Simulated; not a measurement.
# H2Br (doublet): the correlation ladder at distance Br1–H2 along a hydrogen transfer = 1.617 Å, cc-pVDZ, part 2 of 2

Gaussian basis; cc-pVDZ, core rule «outside noble gas», up to 14 orbitals frozen. Earlier steps stand in the parts before.

### Step 8. CCSDT(Q) on UHF

Contents of in.yaml:

```yaml
crystal:
  periodic: [false, false, false]
  atoms:
    - {symbol: Br, position_ang: [0.000000, 0.000000, -1.352333]}
    - {symbol: H, position_ang: [0.000000, 0.000000, 0.264667]}
    - {symbol: H, position_ang: [0.000000, 0.000000, 1.087667]}
basis:
  gaussian: {orbitals: cc-pVDZ}
magnetization: {spin_polarized: true, initial_magnetization: 1}
correlation: {method: ccsdt_q, electrons: outside_noble_gas}
```

The run is started by

```bash
$ dft run in.yaml --threads 1 --pin off --events-out ev --progress --plain --max-ram 2560MiB --backend cpu
```

Standard output:

```text
Functional definition: HF
  name "HF"
  cite "Fock, Z. Phys. 61, 126 (1930) doi:10.1007/BF01340294"
  parent pbe
  exchange = exact_x
  correlation = 0
652 factors; integrals over basis functions are off by at most 9.7e-8 eV
mean field evaluation 1: about -70026.8082 eV, gradient 7.2e0 eV
mean field evaluation 2: about -70026.8087 eV, gradient 7.2e0 eV
mean field evaluation 4: about -70027.3861 eV, gradient 1.2e0 eV
mean field evaluation 8: about -70027.4074 eV, gradient 2.7e-2 eV
mean field evaluation 16: about -70027.4042 eV, gradient 3.9e-1 eV
mean field evaluation 32: about -70025.9832 eV, gradient 2.0e0 eV
mean field -70027.40737814 eV, -2573.4597548649 hartree, gradient 2.3e-6 eV, S^2 0.779927; 1 other end points of the search recorded, 0 dependent functions left out
determinant -70027.40737814 eV, -2573.4597548649 hartree, with singles and doubles -70031.54837350 eV, -2573.6119336375 hartree
determinant -70026.01371814 eV, -2573.4085388048 hartree, with singles and doubles -70030.12234979 eV, -2573.5595282328 hartree
14 core orbitals not correlated: weight in the atoms' cores, before any rotation towards them, 1.000 or more for the frozen orbitals, at most 0.000 for the correlated occupied ones
reference -70027.40737814 eV, -2573.4597548649 hartree; 5, 4 occupied and 18, 19 virtual orbitals, 652 factors
second order -3.56650988 eV of doubles, -0.00000000 eV of singles
cycle   1  -3.98697694 eV  change   -4.2e-1 eV  update   4.8e-2
cycle   2  -4.18030352 eV  change   -1.9e-1 eV  update   2.0e-2
cycle   3  -4.20456344 eV  change   -2.4e-2 eV  update   7.6e-3
cycle   4  -4.20530513 eV  change   -7.4e-4 eV  update   3.0e-3
cycle   5  -4.20527815 eV  change    2.7e-5 eV  update   8.2e-4
cycle   6  -4.20534164 eV  change   -6.3e-5 eV  update   2.9e-4
cycle   7  -4.20538136 eV  change   -4.0e-5 eV  update   1.0e-4
cycle   8  -4.20538291 eV  change   -1.6e-6 eV  update   4.2e-5
cycle   9  -4.20537051 eV  change    1.2e-5 eV  update   1.8e-5
cycle  10  -4.20536668 eV  change    3.8e-6 eV  update   6.3e-6
cycle  11  -4.20536746 eV  change   -7.8e-7 eV  update   2.4e-6
cycle  12  -4.20536692 eV  change    5.4e-7 eV  update   8.9e-7
perturbative correction -0.00548733 eV, -0.0002016557 hartree
Total energy: -70031.61823238 eV, -2573.6145009043 hartree
```

It took 7 s on 1 thread of AMD EPYC 7R13, shared host.

From the report: ⟨S²⟩ of the determinant 0.780 (pure doublet: 0.75); correlation -4.2109 eV; T1 0.011; largest double amplitude 0.07.

### Step 9. CASSCF and NEVPT2, 3 electrons in 3 orbitals

Edit in.yaml of step 8 so:

```diff
@@ -8,3 +8,3 @@
   gaussian: {orbitals: cc-pVDZ}
-magnetization: {spin_polarized: true, initial_magnetization: 1}
-correlation: {method: ccsdt_q, electrons: outside_noble_gas}
+magnetization: {spin_polarized: false, initial_magnetization: 1}
+correlation: {method: sc_nevpt2, electrons: outside_noble_gas, active_space: {window: {electrons: 3, orbitals: 3}}}
```

Same command.

Standard output:

```text
Functional definition: HF
  name "HF"
  cite "Fock, Z. Phys. 61, 126 (1930) doi:10.1007/BF01340294"
  parent pbe
  exchange = exact_x
  correlation = 0
401 factors; integrals over basis functions are off by at most 1.2e-3 eV
mean field evaluation 1: about -70026.7506 eV, gradient 7.9e0 eV
mean field evaluation 2: about -70026.7507 eV, gradient 7.9e0 eV
mean field evaluation 4: about -70027.1508 eV, gradient 8.3e-1 eV
mean field evaluation 8: about -70027.1671 eV, gradient 6.5e-3 eV
mean field evaluation 16: about -70027.0477 eV, gradient 1.5e0 eV
mean field -70027.16706266 eV, -2573.4509234340 hartree, gradient 8.1e-6 eV, S^2 0.750000; 2 other end points of the search recorded, 0 dependent functions left out
reference -70027.16706266 eV, -2573.4509234340 hartree; 19, 18 occupied and 18, 19 virtual orbitals, 401 factors
state -70027.82248194 eV, -2573.4750096484 hartree
state -70027.82248194 eV, -2573.4750096484 hartree; corrected -70031.06406093 eV, -2573.5941354792 hartree
state -70027.33429278 eV, -2573.4570690277 hartree
state -70027.33429278 eV, -2573.4570690277 hartree; corrected -70031.02607074 eV, -2573.5927393653 hartree
state -70027.82248194 eV, -2573.4750096484 hartree; corrected -70031.06406093 eV, -2573.5941354792 hartree
Total energy: -70031.06406093 eV, -2573.5941354792 hartree
```

Wall time 1.7 s (1 thread of AMD EPYC 7R13, shared host).

From the report: 9 determinants; active occupations 1.97, 1.00, 0.03.

### Step 10. CASSCF and MRCISD+Q, 9 electrons in 6 orbitals

Edit in.yaml of step 9 so:

```diff
@@ -9,2 +9,2 @@
 magnetization: {spin_polarized: false, initial_magnetization: 1}
-correlation: {method: sc_nevpt2, electrons: outside_noble_gas, active_space: {window: {electrons: 3, orbitals: 3}}}
+correlation: {method: fic_mrcisd_q, electrons: outside_noble_gas, active_space: {window: {electrons: 9, orbitals: 6}, shells: [{species: Br, l: s, shell: 4}, {species: Br, l: p, shell: 4}, {species: H, l: s, shell: 1}]}}
```

Launched as before.

Standard output:

```text
Functional definition: HF
  name "HF"
  cite "Fock, Z. Phys. 61, 126 (1930) doi:10.1007/BF01340294"
  parent pbe
  exchange = exact_x
  correlation = 0
652 factors; integrals over basis functions are off by at most 9.7e-8 eV
mean field evaluation 1: about -70026.7503 eV, gradient 7.9e0 eV
mean field evaluation 2: about -70026.7507 eV, gradient 7.9e0 eV
mean field evaluation 4: about -70027.1509 eV, gradient 8.3e-1 eV
mean field evaluation 8: about -70027.1671 eV, gradient 6.5e-3 eV
mean field evaluation 16: about -70027.1655 eV, gradient 5.9e-1 eV
mean field -70027.16708013 eV, -2573.4509240761 hartree, gradient 2.9e-6 eV, S^2 0.750000; 2 other end points of the search recorded, 0 dependent functions left out
reference -70027.16708013 eV, -2573.4509240761 hartree; 19, 18 occupied and 18, 19 virtual orbitals, 652 factors
state -70027.87278345 eV, -2573.4768581948 hartree
contracted CI cycle   1: correlation 0.00000000 eV, 0.0000000000 hartree, residual 1.53e1 eV
contracted CI cycle   2: correlation -3.44705672 eV, -0.1266769980 hartree, residual 2.45e0 eV
contracted CI cycle   3: correlation -3.54094090 eV, -0.1301271778 hartree, residual 5.06e-1 eV
contracted CI cycle   4: correlation -3.54508838 eV, -0.1302795952 hartree, residual 1.04e-1 eV
contracted CI cycle   5: correlation -3.54524498 eV, -0.1302853498 hartree, residual 1.97e-2 eV
contracted CI cycle   6: correlation -3.54525023 eV, -0.1302855430 hartree, residual 4.09e-3 eV
contracted CI cycle   7: correlation -3.54525046 eV, -0.1302855513 hartree, residual 8.52e-4 eV
state -70027.87278345 eV, -2573.4768581948 hartree; corrected -70031.62168624 eV, -2573.6146278312 hartree
Total energy: -70031.62168624 eV, -2573.6146278312 hartree
Checks for a lower state left out: starts, orbital_swaps
```

Wall time 2 s (1 thread of AMD EPYC 7R13, shared host).

From the report: 32 determinants; active occupations 2.00, 2.00, 2.00, 1.97, 1.00, 0.03.

### Step 11. CASSCF and NEVPT2, 9 electrons in 6 orbitals

Contents of in.yaml:

```yaml
crystal:
  periodic: [false, false, false]
  atoms:
    - {symbol: Br, position_ang: [0.000000, 0.000000, -1.352333]}
    - {symbol: H, position_ang: [0.000000, 0.000000, 0.264667]}
    - {symbol: H, position_ang: [0.000000, 0.000000, 1.087667]}
basis:
  gaussian: {orbitals: cc-pVDZ}
magnetization: {spin_polarized: false, initial_magnetization: 1}
correlation: {method: sc_nevpt2, electrons: outside_noble_gas, active_space: {window: {electrons: 9, orbitals: 6}, shells: [{species: Br, l: s, shell: 4}, {species: Br, l: p, shell: 4}, {species: H, l: s, shell: 1}]}}
```

Same command.

Standard output:

```text
Functional definition: HF
  name "HF"
  cite "Fock, Z. Phys. 61, 126 (1930) doi:10.1007/BF01340294"
  parent pbe
  exchange = exact_x
  correlation = 0
652 factors; integrals over basis functions are off by at most 9.7e-8 eV
mean field evaluation 1: about -70026.7503 eV, gradient 7.9e0 eV
mean field evaluation 2: about -70026.7507 eV, gradient 7.9e0 eV
mean field evaluation 4: about -70027.1509 eV, gradient 8.3e-1 eV
mean field evaluation 8: about -70027.1671 eV, gradient 6.5e-3 eV
mean field evaluation 16: about -70027.1655 eV, gradient 5.9e-1 eV
mean field -70027.16708013 eV, -2573.4509240761 hartree, gradient 2.9e-6 eV, S^2 0.750000; 2 other end points of the search recorded, 0 dependent functions left out
reference -70027.16708013 eV, -2573.4509240761 hartree; 19, 18 occupied and 18, 19 virtual orbitals, 652 factors
state -70027.87278345 eV, -2573.4768581948 hartree
state -70027.87278345 eV, -2573.4768581948 hartree; corrected -70030.74521923 eV, -2573.5824182626 hartree
Total energy: -70030.74521923 eV, -2573.5824182626 hartree
Checks for a lower state left out: starts, orbital_swaps
```

It took 1.4 s on 1 thread of AMD EPYC 7R13, shared host.

From the report: 32 determinants; active occupations 2.00, 2.00, 2.00, 1.97, 1.00, 0.03.

### Step 12. Natural occupations

Natural occupations of the CASSCF valence state about the gap (report; correlated orbitals 1 to 6): 2.000, 2.000, 1.999, 1.970, 1.001, 0.031. The count of effectively unpaired electrons, Σ n²(2 − n)², is 1.01; a single determinant of this spin has 1.

### Step 13. Misses and costs

The yardstick is UCCSDT(Q), where the cluster series has nearly closed. Rows without a time come out of other runs: HF, MP2 and CCSD of CCSD(T), CCSDT of CCSDT(Q), CASSCF and MRCISD of the multireference runs.

Differences are taken before rounding.

```csv
method,energy from the lowest RHF (kcal/mol),from UCCSDT(Q) (kcal/mol),time
RHF,0.00,+102.65,
UHF,-5.54,+97.11,
RMP2,-88.44,+14.21,
UMP2,-87.79,+14.86,
CISD,-96.25,+6.39,1.4 s
RCCSD,-100.93,+1.71,
UCCSD,-101.04,+1.61,
RCCSD(T),-102.30,+0.35,1.1 s
UCCSD(T),-102.32,+0.33,1.6 s
BCCD(T),-102.29,+0.35,1.8 s
RCCSDT,-102.49,+0.16,
UCCSDT,-102.52,+0.13,
RCCSDT(Q),-102.62,+0.03,8.5 s
UCCSDT(Q),-102.65,0,7 s
CASSCF pair,-15.11,+87.53,
NEVPT2 pair,-89.87,+12.78,1.7 s
CASSCF valence,-16.27,+86.37,
NEVPT2 valence,-82.51,+20.13,1.4 s
MRCISD valence,-98.03,+4.62,
MRCISD+Q valence,-102.73,-0.08,2 s
```

Among the levels timed on like hardware and quicker than the yardstick, those that no quicker one beats, quickest first: RCCSD(T) (1.1 s, +0.35 kcal/mol); UCCSD(T) (1.6 s, +0.33 kcal/mol); MRCISD+Q valence (2 s, -0.08 kcal/mol).

### Step 14. Results

The summary covers parts 1 to 2.

| quantity | value |
| --- | --- |
| UCCSDT(Q) below the RHF energy | -4.4512 eV |
| RMP2 from UCCSDT(Q) | +14.21 kcal/mol |
| UMP2 from UCCSDT(Q) | +14.86 kcal/mol |
| RCCSD from UCCSDT(Q) | +1.71 kcal/mol |
| RCCSD(T) from UCCSDT(Q) | +0.35 kcal/mol |
| UCCSD(T) from UCCSDT(Q) | +0.33 kcal/mol |
| RCCSDT(Q) from UCCSDT(Q) | +0.03 kcal/mol |
| NEVPT2 pair from UCCSDT(Q) | +12.78 kcal/mol |
| NEVPT2 valence from UCCSDT(Q) | +20.13 kcal/mol |
| MRCISD+Q valence from UCCSDT(Q) | -0.08 kcal/mol |
| levels within 1 kcal/mol (43 meV) | RCCSD(T), UCCSD(T), BCCD(T), RCCSDT, UCCSDT, RCCSDT(Q), MRCISD+Q valence |
| T1 diagnostic | 0.020 |
| effectively unpaired electrons | 1.01 |

RCCSD(T) misses by +0.35 kcal/mol, 0.3 % of the correlation energy. One determinant dominates. Of the multireference levels listed MRCISD+Q valence comes nearest in total energy (-0.08 kcal/mol), which doesn't show that its space is the better one. These misses are within one basis, not against nature; the frozen cores of restricted and unrestricted runs differ, which can shift their rows.

For cost: MRCISD+Q valence gets within 0.08 kcal/mol in 2 s, where UCCSDT(Q) took 7 s; the quickest level in the cost chart, RCCSD(T), takes 1.1 s and misses by 0.35 kcal/mol.
